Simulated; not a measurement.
# Co2Ge: freezing in a mode

Aim: for Co2Ge, trace the energy along mode 4.

Program: an electronic-structure code. Level of theory: DFT PBEsol, scalar-relativistic, plane waves, PAW. These are calculated values, not measurements.

2 further runs of the same task are left out: 2 set aside as unsound or not needed. Runs told in other sessions of the task aren't counted.

## 1. The system as given

Symmetry: P6_3/mmc, No. 194, hexagonal system. Conventional cell: a = 3.947 Å, b = 3.947 Å, c = 4.932 Å, α = 90.00°, β = 90.00°, γ = 120.00°. Co (site symmetry -6m2) is surrounded by 5 Ge at 2.28 to 2.47 Å and 6 Co at 2.59 Å. Co (site symmetry -3m) is surrounded by 8 Co at 2.47 to 2.59 Å and 6 Ge at 2.59 Å. Around Ge (site symmetry -6m2) lie 11 Co at 2.28 to 2.59 Å.

Coordinates:

```cif
data_structure
_symmetry_space_group_name_H-M 'P 1'
_symmetry_Int_Tables_number 1
_cell_length_a 3.9474
_cell_length_b 3.9474
_cell_length_c 4.9315
_cell_angle_alpha 90.000
_cell_angle_beta 90.000
_cell_angle_gamma 120.000
_cell_volume 66.55
loop_
_atom_site_label
_atom_site_type_symbol
_atom_site_fract_x
_atom_site_fract_y
_atom_site_fract_z
_atom_site_occupancy
Co1 Co 0.66667 0.33333 0.25000 1
Co2 Co 0.00000 0.00000 0.50000 1
Co3 Co 0.00000 0.00000 0.00000 1
Co4 Co 0.33333 0.66667 0.75000 1
Ge1 Ge 0.33333 0.66667 0.25000 1
Ge2 Ge 0.66667 0.33333 0.75000 1
```

It goes back to an entry of the Materials Project.

It is the result of an earlier relaxation at this level (volume 11.09 Å³/atom; gap on the mesh: none (metal)).

## 2. The reference cell

Reference values: F = -28879.9288 eV; pressure 0.06 GPa; largest force 0.000 eV/Å; gap on the mesh none (metal). It was computed beforehand with the settings of the runs below.

## 3. Setting up freezing in a mode

Mode 4 of the phonon run on this cell, counted from the lowest, is frozen in: each atom moves by x times its row below, so x is the largest displacement.

```
atom     ux     uy      uz
 Co1  0.000  0.000  -1.000
 Co2  0.000  0.000   0.000
 Co3  0.000  0.000   0.000
 Co4  0.000  0.000   1.000
 Ge5  0.000  0.000   1.000
 Ge6  0.000  0.000  -1.000
```

## 4. At x = -0.120 Å

input.yaml

```yaml
crystal:
  lattice:
    - [3.9474182592, 0.0, 0.0]
    - [-1.9737091296, 3.4185644918, 0.0]
    - [0.0, 0.0, 4.9315108746]
  atoms:
    - { symbol: Co, position: [0.6666666667, 0.3333333333, 0.2743273434] }
    - { symbol: Co, position: [0.0, 0.0, 0.5] }
    - { symbol: Co, position: [0.0, 0.0, 0.0] }
    - { symbol: Co, position: [0.3333333333, 0.6666666667, 0.7256726566] }
    - { symbol: Ge, position: [0.3333333333, 0.6666666667, 0.2256666865] }
    - { symbol: Ge, position: [0.6666666667, 0.3333333333, 0.7743333135] }
basis:
  ecutwfc: 420
kpoints:
  mp_grid: { grid: [12, 12, 10] }
hamiltonian:
  xc: pbesol
scf:
  occupations: { method: gaussian, width: 0.15 }
output:
  forces: true
  stress: true
  eigenvalues: true
```

The run is started by

```console
> dft run input.yaml --threads 2 --pin off --max-ram 5120MiB --backend cpu --events-out ev --progress --plain --runs-dir out
```

Output (excerpt; [...] marks lines left out):

```text
Warning: RAYON_NUM_THREADS=2 ignored (pool sized by the plan → 2); use --threads N
[...]
Pseudopotentials: kind: paw
Pseudopotential: Co, paw, valence charge 17, recommended cutoff 420 eV (normal), Co.paw
Pseudopotential: Ge, paw, valence charge 14, recommended cutoff 420 eV (normal), Ge.paw
Functional definition: PBEsol
[...]
Crystal: 6 atoms, lattice volume = 66.548 Å³
Basis set: ecut = 420 eV, 1313 PW (Γ), exchange–correlation on 54×54×72 points (8 copies of the dense FFT grid, shifted against one another)
Bands: 58, of which v1, the nominal top of the filled ones, is band 48 counted from 1 (47 counted from 0)
Symmetry: 12 space group operations
Space group: P-3m1 (ITA 164), of the structure as read, at distance tolerance 4.1e-5 Å
k-points: 162 of 1440
[...]
SCF iter   1: F=—  HF=-28879.920938 eV  |F-HF|=—  |Δ(HF+E_count)|=         —  Δρ=2.96e-2  dr2=3.97e-1  ethr=1.77e-3  ⟨swp⟩=5.5  Hψ=29366  notcnv=0  defer=25
[...]
SCF iter   9: F=-28879.880825 eV  HF=-28879.880825 eV  |F-HF|=2.81e-8  |Δ(HF+E_count)|=   2.76e-8  Δρ=8.63e-6  dr2=3.77e-8  ethr=1.04e-10  ⟨swp⟩=8.2  Hψ=37104  notcnv=0
[...]
SCF converged after 9 iterations
Free energy (F): -28879.880825 eV
[...]
E sigma→0 (E₀):  -28879.841839 eV
Entropy (-TS):   -0.077971 eV (-12.995 meV/atom)
Fermi energy:    18.829272 eV
[...]
--- Forces (eV/Å), atoms counted from 1 ---
  atom   1  Co     0.00000000    -0.00000000    -0.21412348
  atom   2  Co     0.00000000    -0.00000000     0.00000000
  atom   3  Co    -0.00000000    -0.00000000     0.00000000
  atom   4  Co     0.00000000     0.00000000     0.21412348
  atom   5  Ge     0.00000000    -0.00000000     0.24104667
  atom   6  Ge     0.00000000     0.00000000    -0.24104667
[...]
--- Stress (GPa, compression-positive) ---
       -0.414154      -0.000000       0.000000
       -0.000000      -0.414154       0.000000
        0.000000       0.000000      -0.248473
  P = ⅓ Tr σ = -0.3589 GPa (-3.589 kbar)
--- Band table (eV; the first three rows and the last of 162) ---
[...]
```

It took 19 s on 2 threads of Arm Neoverse V2, shared host; peak memory 0.7 GiB.

## 5. Point x = 0.090 Å

input.yaml

```yaml
crystal:
  lattice:
    - [3.9474182592, 0.0, 0.0]
    - [-1.9737091296, 3.4185644918, 0.0]
    - [0.0, 0.0, 4.9315108746]
  atoms:
    - { symbol: Co, position: [0.6666666667, 0.3333333333, 0.2317544924] }
    - { symbol: Co, position: [0.0, 0.0, 0.5] }
    - { symbol: Co, position: [0.0, 0.0, 0.0] }
    - { symbol: Co, position: [0.3333333333, 0.6666666667, 0.7682455076] }
    - { symbol: Ge, position: [0.3333333333, 0.6666666667, 0.2682499851] }
    - { symbol: Ge, position: [0.6666666667, 0.3333333333, 0.7317500149] }
basis:
  ecutwfc: 420
kpoints:
  mp_grid: { grid: [12, 12, 10] }
hamiltonian:
  xc: pbesol
scf:
  occupations: { method: gaussian, width: 0.15 }
output:
  forces: true
  stress: true
  eigenvalues: true
  write_density: true
  write_potential: true
  elf: true
  volumetric_format: npy
```

The run is started by

```console
> dft run input.yaml --threads 2 --pin off --max-ram 5120MiB --backend cpu --events-out ev --progress --plain --runs-dir out
```

Output:

```text
[... 34 lines left out ...]
SCF 1 converged in 9 iterations: F = -28879.903615 eV  dr2 = 1.85e-8
SCF converged after 9 iterations
Free energy (F): -28879.903615 eV
Harris-Foulkes:  -28879.903615 eV  (|F-HF|=1.43e-8)
Internal energy: -28879.830176 eV  (E = F + TS)
E sigma→0 (E₀):  -28879.866896 eV
Entropy (-TS):   -0.073440 eV (-12.240 meV/atom)
Fermi energy:    18.798426 eV
--- Per-component energies (eV) ---
  E_band       = -958.785040
  E_kinetic    = 2056.284812
  E_local      = -14996.367871  (includes V_loc(G=0)·N_el)
  E_nonlocal   = 2684.848879
  E_hartree    = 6427.192847
  E_xc         = -786.085670
  E_vxc        = -954.573521  (∫ρ·V_xc dr)
  E_paw        = -9904.447552  (= ΣΔE_a)
  E_vpaw       = -2603.362800  (= ΣTr[D̂ρ^β])
  E_aug_tail   = 0.000698  (compensation charges beyond the density's cutoff)
  E_ewald      = -14363.845869
  E_core_change = 2.589549  (= ΣΔE_core)
  E_smearing   = -0.073440  (= −TS)
  E_closure    = 0.000000  (closes the sum)
  Σ components = -28879.903615   (vs F -28879.903615, Δ=0.00e0)
--- Forces (eV/Å), atoms counted from 1 ---
  atom   1  Co    -0.00000000    -0.00000000     0.14524011
  atom   2  Co     0.00000000    -0.00000000     0.00000000
  atom   3  Co    -0.00000000     0.00000000     0.00000000
  atom   4  Co     0.00000000     0.00000000    -0.14524011
  atom   5  Ge     0.00000000    -0.00000000    -0.16294523
  atom   6  Ge     0.00000000     0.00000000     0.16294523
  max |Σ_I F_I| component: 5.55e-17 eV/Å
--- Stress (GPa, compression-positive) ---
       -0.228552      -0.000000       0.000000
       -0.000000      -0.228552      -0.000000
        0.000000       0.000000      -0.109018
  P = ⅓ Tr σ = -0.1887 GPa (-1.887 kbar)
--- Band table (eV; the first three rows and the last of 162) ---
  k-point 0: bands = ["-75.6068", "-75.5381", "-75.5372", "-75.4087", "-39.2123", "-39.0495", "-39.0457", "-39.0353", "-39.0353", "-38.9951", "-38.9951", "-38.9652", "-38.9652", "-38.9492", "-38.7785", "-38.7785", "-5.7023", "-5.6898", "-5.6717", "-5.6717", "-5.6419", "-5.6419", "-5.6329", "-5.6329", "-5.6198", "-5.6198", "5.8335", "10.1010", "12.6261", "14.0820", "14.0820", "15.4539", "15.4539", "15.5169", "15.7269", "15.7269", "16.1473", "16.1473", "17.5890", "17.5890", "17.7862", "18.1955", "18.1955", "18.4954", "18.4954", "18.5250", "19.0612", "19.0612", "19.8231", "21.4748", "22.5047", "22.5047", "22.5256", "22.5256", "22.5847", "24.0093", "24.0093", "24.1090"]
  k-point 1: bands = ["-75.6067", "-75.5384", "-75.5370", "-75.4087", "-39.2088", "-39.0492", "-39.0460", "-39.0348", "-39.0348", "-38.9960", "-38.9960", "-38.9648", "-38.9648", "-38.9529", "-38.7785", "-38.7785", "-5.7016", "-5.6893", "-5.6711", "-5.6711", "-5.6430", "-5.6430", "-5.6326", "-5.6326", "-5.6195", "-5.6195", "5.8946", "9.8533", "12.8393", "14.0954", "14.0954", "15.3165", "15.3165", "15.5411", "15.8406", "15.8406", "16.1520", "16.1520", "17.6258", "17.6258", "17.7265", "18.1983", "18.1983", "18.4935", "18.4935", "18.5187", "19.0311", "19.0311", "19.9191", "21.4438", "22.4075", "22.5163", "22.5163", "22.5910", "22.5910", "23.9442", "23.9442", "24.3855"]
  k-point 2: bands = ["-75.6065", "-75.5389", "-75.5366", "-75.4088", "-39.1991", "-39.0484", "-39.0466", "-39.0335", "-39.0335", "-38.9981", "-38.9981", "-38.9640", "-38.9640", "-38.9630", "-38.7786", "-38.7786", "-5.7000", "-5.6882", "-5.6695", "-5.6695", "-5.6459", "-5.6459", "-5.6316", "-5.6316", "-5.6189", "-5.6189", "6.0764", "9.2888", "13.3111", "14.1360", "14.1360", "15.0948", "15.0948", "15.5899", "15.9902", "15.9902", "16.1688", "16.1688", "17.5767", "17.7290", "17.7290", "18.2075", "18.2075", "18.4351", "18.4887", "18.4887", "18.9436", "18.9436", "20.2134", "21.3755", "22.1939", "22.5630", "22.5630", "22.7689", "22.7689", "23.7826", "23.7826", "24.9022"]
  k-point 161: bands = ["-75.6045", "-75.5376", "-75.5376", "-75.4108", "-39.1731", "-39.0669", "-39.0669", "-39.0443", "-39.0152", "-39.0152", "-38.9878", "-38.9687", "-38.9687", "-38.9502", "-38.7769", "-38.7769", "-5.6870", "-5.6870", "-5.6627", "-5.6502", "-5.6502", "-5.6477", "-5.6405", "-5.6312", "-5.6312", "-5.6282", "9.3062", "9.3062", "12.4335", "12.4335", "13.1643", "13.6291", "15.4349", "15.4349", "16.3906", "16.4806", "16.5619", "16.5619", "16.9510", "16.9510", "17.2646", "17.5013", "17.9450", "17.9450", "18.2983", "18.2983", "18.4361", "18.5427", "18.5427", "18.5807", "19.4550", "19.4550", "25.0800", "25.0800", "26.0242", "26.0242", "27.5482", "27.8447"]
```

Wall time 26 s (2 threads of Arm Neoverse V2, shared host); peak memory 0.69 GiB.

Density in a lattice plane of the grid's cell (edges 3.95 and 4.93 Å, at 0.333 of the third edge), which holds Co and Ge.

Values in e/Å³, 12 rows by 10 columns:
```
 0.26  0.30  0.31  0.27  0.26  0.34  0.49  0.54  0.38  0.28
 0.31  0.32  0.33  0.31  0.36  0.69  3.04  4.53  1.07  0.42
 0.36  0.33  0.33  0.32  0.43  1.42 20.31 35.99  3.42  0.57
 0.32  0.31  0.31  0.30  0.39  1.02  9.23 15.49  2.02  0.48
 0.27  0.29  0.30  0.27  0.29  0.43  0.88  1.05  0.54  0.32
 0.25  0.31  0.32  0.26  0.23  0.28  0.37  0.39  0.31  0.24
 0.27  0.32  0.33  0.28  0.26  0.34  0.61  0.71  0.41  0.27
 0.32  0.35  0.36  0.32  0.35  0.97  4.99  7.00  1.74  0.42
 0.35  0.36  0.36  0.33  0.43  2.43 24.79 39.73  5.62  0.64
 0.31  0.32  0.33  0.31  0.38  1.61 12.05 18.24  3.32  0.51
 0.26  0.30  0.31  0.27  0.27  0.46  1.29  1.60  0.65  0.30
 0.25  0.30  0.31  0.25  0.23  0.26  0.35  0.38  0.29  0.23
```
Columns run along the first of these edges and rows up along the second, over one cell in 10 and 12 even steps from the bottom left corner. Atoms in the plane (fractional): Co at (0.67, 0.23), Ge at (0.67, 0.73).

ELF in the same plane.

Values, 12 rows by 10 columns:
```
0.28 0.26 0.26 0.27 0.35 0.38 0.35 0.35 0.37 0.38
0.36 0.25 0.24 0.30 0.42 0.35 0.17 0.13 0.30 0.41
0.40 0.23 0.21 0.31 0.43 0.28 0.01 0.02 0.15 0.40
0.39 0.29 0.28 0.34 0.42 0.31 0.06 0.04 0.22 0.40
0.30 0.26 0.26 0.28 0.37 0.36 0.31 0.29 0.34 0.38
0.23 0.21 0.21 0.22 0.28 0.35 0.36 0.36 0.36 0.30
0.30 0.29 0.29 0.30 0.29 0.20 0.21 0.22 0.19 0.26
0.39 0.40 0.39 0.41 0.26 0.19 0.48 0.57 0.25 0.19
0.40 0.43 0.42 0.43 0.22 0.31 0.91 0.96 0.52 0.18
0.36 0.38 0.37 0.38 0.22 0.24 0.74 0.84 0.37 0.17
0.28 0.26 0.25 0.28 0.26 0.16 0.23 0.26 0.17 0.21
0.23 0.20 0.20 0.22 0.27 0.29 0.27 0.27 0.28 0.28
```
Columns run along the first of these edges and rows up along the second, over one cell in 10 and 12 even steps from the bottom left corner. Atoms in the plane (fractional): Co at (0.67, 0.23), Ge at (0.67, 0.73).

Both are smooth fields of the valence electrons: close to the nuclei they are not physical.

## 6. Point x = -0.060 Å

input.yaml

```yaml
crystal:
  lattice:
    - [3.9474182592, 0.0, 0.0]
    - [-1.9737091296, 3.4185644918, 0.0]
    - [0.0, 0.0, 4.9315108746]
  atoms:
    - { symbol: Co, position: [0.6666666667, 0.3333333333, 0.2621636717] }
    - { symbol: Co, position: [0.0, 0.0, 0.5] }
    - { symbol: Co, position: [0.0, 0.0, 0.0] }
    - { symbol: Co, position: [0.3333333333, 0.6666666667, 0.7378363283] }
    - { symbol: Ge, position: [0.3333333333, 0.6666666667, 0.2378333433] }
    - { symbol: Ge, position: [0.6666666667, 0.3333333333, 0.7621666567] }
basis:
  ecutwfc: 420
kpoints:
  mp_grid: { grid: [12, 12, 10] }
hamiltonian:
  xc: pbesol
scf:
  occupations: { method: gaussian, width: 0.15 }
output:
  forces: true
  stress: true
  eigenvalues: true
```

The run is started by

```console
> dft run input.yaml --threads 2 --pin off --max-ram 5120MiB --backend cpu --events-out ev --progress --plain --runs-dir out
```

Output (excerpt; [...] marks lines left out):

```text
Warning: RAYON_NUM_THREADS=2 ignored (pool sized by the plan → 2); use --threads N
[...]
[... 4 set-up lines as earlier in the session ...]
[...]
Crystal: 6 atoms, lattice volume = 66.548 Å³
Basis set: ecut = 420 eV, 1313 PW (Γ), exchange–correlation on 54×54×72 points (8 copies of the dense FFT grid, shifted against one another)
Bands: 58, of which v1, the nominal top of the filled ones, is band 48 counted from 1 (47 counted from 0)
[... 2 set-up lines as earlier in the session ...]
k-points: 162 of 1440
[...]
SCF iter   1: F=—  HF=-28879.956007 eV  |F-HF|=—  |Δ(HF+E_count)|=         —  Δρ=2.63e-2  dr2=2.69e-1  ethr=1.77e-3  ⟨swp⟩=5.5  Hψ=29475  notcnv=0  defer=25
[...]
SCF iter   9: F=-28879.918282 eV  HF=-28879.918282 eV  |F-HF|=6.10e-9  |Δ(HF+E_count)|=   2.33e-8  Δρ=4.61e-6  dr2=8.47e-9  ethr=1.04e-10  ⟨swp⟩=8.1  Hψ=34612  notcnv=0
[...]
SCF converged after 9 iterations
Free energy (F): -28879.918282 eV
[...]
E sigma→0 (E₀):  -28879.883131 eV
Entropy (-TS):   -0.070301 eV (-11.717 meV/atom)
Fermi energy:    18.772872 eV
[...]
--- Forces (eV/Å), atoms counted from 1 ---
  atom   1  Co     0.00000000    -0.00000000    -0.08571754
  atom   2  Co     0.00000000     0.00000000     0.00000000
  atom   3  Co    -0.00000000     0.00000000     0.00000000
  atom   4  Co     0.00000000     0.00000000     0.08571754
  atom   5  Ge    -0.00000000    -0.00000000     0.09912904
  atom   6  Ge     0.00000000     0.00000000    -0.09912904
[...]
--- Stress (GPa, compression-positive) ---
       -0.073276      -0.000000       0.000000
        0.000000      -0.073276       0.000000
        0.000000       0.000000      -0.014871
  P = ⅓ Tr σ = -0.0538 GPa (-0.538 kbar)
--- Band table (eV; the first three rows and the last of 162) ---
[...]
```

Wall time 19 s (2 threads of Arm Neoverse V2, shared host); peak memory 0.69 GiB.

## 7. Point x = 0.030 Å

input.yaml

```yaml
crystal:
  lattice:
    - [3.9474182592, 0.0, 0.0]
    - [-1.9737091296, 3.4185644918, 0.0]
    - [0.0, 0.0, 4.9315108746]
  atoms:
    - { symbol: Co, position: [0.6666666667, 0.3333333333, 0.2439181641] }
    - { symbol: Co, position: [0.0, 0.0, 0.5] }
    - { symbol: Co, position: [0.0, 0.0, 0.0] }
    - { symbol: Co, position: [0.3333333333, 0.6666666667, 0.7560818359] }
    - { symbol: Ge, position: [0.3333333333, 0.6666666667, 0.2560833284] }
    - { symbol: Ge, position: [0.6666666667, 0.3333333333, 0.7439166716] }
basis:
  ecutwfc: 420
kpoints:
  mp_grid: { grid: [12, 12, 10] }
hamiltonian:
  xc: pbesol
scf:
  occupations: { method: gaussian, width: 0.15 }
output:
  forces: true
  stress: true
  eigenvalues: true
```

The run is started by

```console
> dft run input.yaml --threads 2 --pin off --max-ram 5120MiB --backend cpu --events-out ev --progress --plain --runs-dir out
```

Output (excerpt; [...] marks lines left out):

```text
Warning: RAYON_NUM_THREADS=2 ignored (pool sized by the plan → 2); use --threads N
[...]
[... 4 set-up lines as earlier in the session ...]
[...]
Crystal: 6 atoms, lattice volume = 66.548 Å³
Basis set: ecut = 420 eV, 1313 PW (Γ), exchange–correlation on 54×54×72 points (8 copies of the dense FFT grid, shifted against one another)
Bands: 58, of which v1, the nominal top of the filled ones, is band 48 counted from 1 (47 counted from 0)
[... 2 set-up lines as earlier in the session ...]
k-points: 162 of 1440
[...]
SCF iter   1: F=—  HF=-28879.963583 eV  |F-HF|=—  |Δ(HF+E_count)|=         —  Δρ=2.55e-2  dr2=2.44e-1  ethr=1.77e-3  ⟨swp⟩=5.4  Hψ=29412  notcnv=0  defer=27
[...]
SCF iter   9: F=-28879.926274 eV  HF=-28879.926274 eV  |F-HF|=3.10e-9  |Δ(HF+E_count)|=   2.25e-8  Δρ=3.24e-6  dr2=4.36e-9  ethr=1.04e-10  ⟨swp⟩=8.2  Hψ=32917  notcnv=0
[...]
SCF converged after 9 iterations
Free energy (F): -28879.926274 eV
[...]
E sigma→0 (E₀):  -28879.891900 eV
Entropy (-TS):   -0.068747 eV (-11.458 meV/atom)
Fermi energy:    18.756218 eV
[...]
--- Forces (eV/Å), atoms counted from 1 ---
  atom   1  Co    -0.00000000    -0.00000000     0.03850006
  atom   2  Co     0.00000000    -0.00000000     0.00000000
  atom   3  Co     0.00000000     0.00000000     0.00000000
  atom   4  Co     0.00000000     0.00000000    -0.03850006
  atom   5  Ge    -0.00000000    -0.00000000    -0.04649543
  atom   6  Ge     0.00000000     0.00000000     0.04649543
[...]
--- Stress (GPa, compression-positive) ---
        0.032137       0.000000      -0.000000
       -0.000000       0.032137       0.000000
       -0.000000      -0.000000       0.036123
  P = ⅓ Tr σ = 0.0335 GPa (0.335 kbar)
--- Band table (eV; the first three rows and the last of 162) ---
[...]
```

It took 19 s on 2 threads of Arm Neoverse V2, shared host; peak memory 0.7 GiB.

## 8. At x = 0.105 Å

input.yaml

```yaml
crystal:
  lattice:
    - [3.9474182592, 0.0, 0.0]
    - [-1.9737091296, 3.4185644918, 0.0]
    - [0.0, 0.0, 4.9315108746]
  atoms:
    - { symbol: Co, position: [0.6666666667, 0.3333333333, 0.2287135745] }
    - { symbol: Co, position: [0.0, 0.0, 0.5] }
    - { symbol: Co, position: [0.0, 0.0, 0.0] }
    - { symbol: Co, position: [0.3333333333, 0.6666666667, 0.7712864255] }
    - { symbol: Ge, position: [0.3333333333, 0.6666666667, 0.2712916493] }
    - { symbol: Ge, position: [0.6666666667, 0.3333333333, 0.7287083507] }
basis:
  ecutwfc: 420
kpoints:
  mp_grid: { grid: [12, 12, 10] }
hamiltonian:
  xc: pbesol
scf:
  occupations: { method: gaussian, width: 0.15 }
output:
  forces: true
  stress: true
  eigenvalues: true
```

The run is started by

```console
> dft run input.yaml --threads 2 --pin off --max-ram 5120MiB --backend cpu --events-out ev --progress --plain --runs-dir out
```

Output (excerpt; [...] marks lines left out):

```text
Warning: RAYON_NUM_THREADS=2 ignored (pool sized by the plan → 2); use --threads N
[...]
[... 4 set-up lines as earlier in the session ...]
[...]
Crystal: 6 atoms, lattice volume = 66.548 Å³
Basis set: ecut = 420 eV, 1313 PW (Γ), exchange–correlation on 54×54×72 points (8 copies of the dense FFT grid, shifted against one another)
Bands: 58, of which v1, the nominal top of the filled ones, is band 48 counted from 1 (47 counted from 0)
[... 2 set-up lines as earlier in the session ...]
k-points: 162 of 1440
[...]
SCF iter   1: F=—  HF=-28879.932588 eV  |F-HF|=—  |Δ(HF+E_count)|=         —  Δρ=2.85e-2  dr2=3.54e-1  ethr=1.77e-3  ⟨swp⟩=5.5  Hψ=29527  notcnv=0  defer=25
[...]
SCF iter   9: F=-28879.893323 eV  HF=-28879.893323 eV  |F-HF|=2.02e-8  |Δ(HF+E_count)|=   2.36e-8  Δρ=7.62e-6  dr2=2.68e-8  ethr=1.04e-10  ⟨swp⟩=8.2  Hψ=36873  notcnv=0
[...]
SCF converged after 9 iterations
Free energy (F): -28879.893323 eV
[...]
E sigma→0 (E₀):  -28879.855545 eV
Entropy (-TS):   -0.075557 eV (-12.593 meV/atom)
Fermi energy:    18.813431 eV
[...]
--- Forces (eV/Å), atoms counted from 1 ---
  atom   1  Co     0.00000000    -0.00000000     0.17886421
  atom   2  Co     0.00000000    -0.00000000     0.00000000
  atom   3  Co    -0.00000000    -0.00000000     0.00000000
  atom   4  Co     0.00000000     0.00000000    -0.17886421
  atom   5  Ge     0.00000000    -0.00000000    -0.20010014
  atom   6  Ge     0.00000000     0.00000000     0.20010014
[...]
--- Stress (GPa, compression-positive) ---
       -0.318813       0.000000      -0.000000
        0.000000      -0.318813       0.000000
        0.000000      -0.000000      -0.173176
  P = ⅓ Tr σ = -0.2703 GPa (-2.703 kbar)
--- Band table (eV; the first three rows and the last of 162) ---
[...]
```

Wall time 19 s (2 threads of Arm Neoverse V2, shared host); peak memory 0.69 GiB.

## 9. At x = 0.075 Å

input.yaml

```yaml
crystal:
  lattice:
    - [3.9474182592, 0.0, 0.0]
    - [-1.9737091296, 3.4185644918, 0.0]
    - [0.0, 0.0, 4.9315108746]
  atoms:
    - { symbol: Co, position: [0.6666666667, 0.3333333333, 0.2347954104] }
    - { symbol: Co, position: [0.0, 0.0, 0.5] }
    - { symbol: Co, position: [0.0, 0.0, 0.0] }
    - { symbol: Co, position: [0.3333333333, 0.6666666667, 0.7652045896] }
    - { symbol: Ge, position: [0.3333333333, 0.6666666667, 0.2652083209] }
    - { symbol: Ge, position: [0.6666666667, 0.3333333333, 0.7347916791] }
basis:
  ecutwfc: 420
kpoints:
  mp_grid: { grid: [12, 12, 10] }
hamiltonian:
  xc: pbesol
scf:
  occupations: { method: gaussian, width: 0.15 }
output:
  forces: true
  stress: true
  eigenvalues: true
```

The run is started by

```console
> dft run input.yaml --threads 2 --pin off --max-ram 5120MiB --backend cpu --events-out ev --progress --plain --runs-dir out
```

Output (excerpt; [...] marks lines left out):

```text
[...]
SCF converged after 8 iterations
Free energy (F): -28879.911873 eV
[...]
E sigma→0 (E₀):  -28879.876040 eV
Entropy (-TS):   -0.071666 eV (-11.944 meV/atom)
Fermi energy:    18.784712 eV
[...]
--- Forces (eV/Å), atoms counted from 1 ---
  atom   1  Co    -0.00000000    -0.00000000     0.11381737
  atom   2  Co     0.00000000     0.00000000     0.00000000
  atom   3  Co    -0.00000000    -0.00000000     0.00000000
  atom   4  Co     0.00000000     0.00000000    -0.11381737
  atom   5  Ge     0.00000000    -0.00000000    -0.12946256
  atom   6  Ge     0.00000000     0.00000000     0.12946256
[...]
--- Stress (GPa, compression-positive) ---
       -0.145985      -0.000000      -0.000000
       -0.000000      -0.145985       0.000000
       -0.000000      -0.000000      -0.056074
  P = ⅓ Tr σ = -0.1160 GPa (-1.160 kbar)
--- Band table (eV; the first three rows and the last of 162) ---
[...]
```

Run time: 19 s. Hardware: 2 threads of Arm Neoverse V2, shared host; peak memory 0.7 GiB.

[end of part 1 of 2]
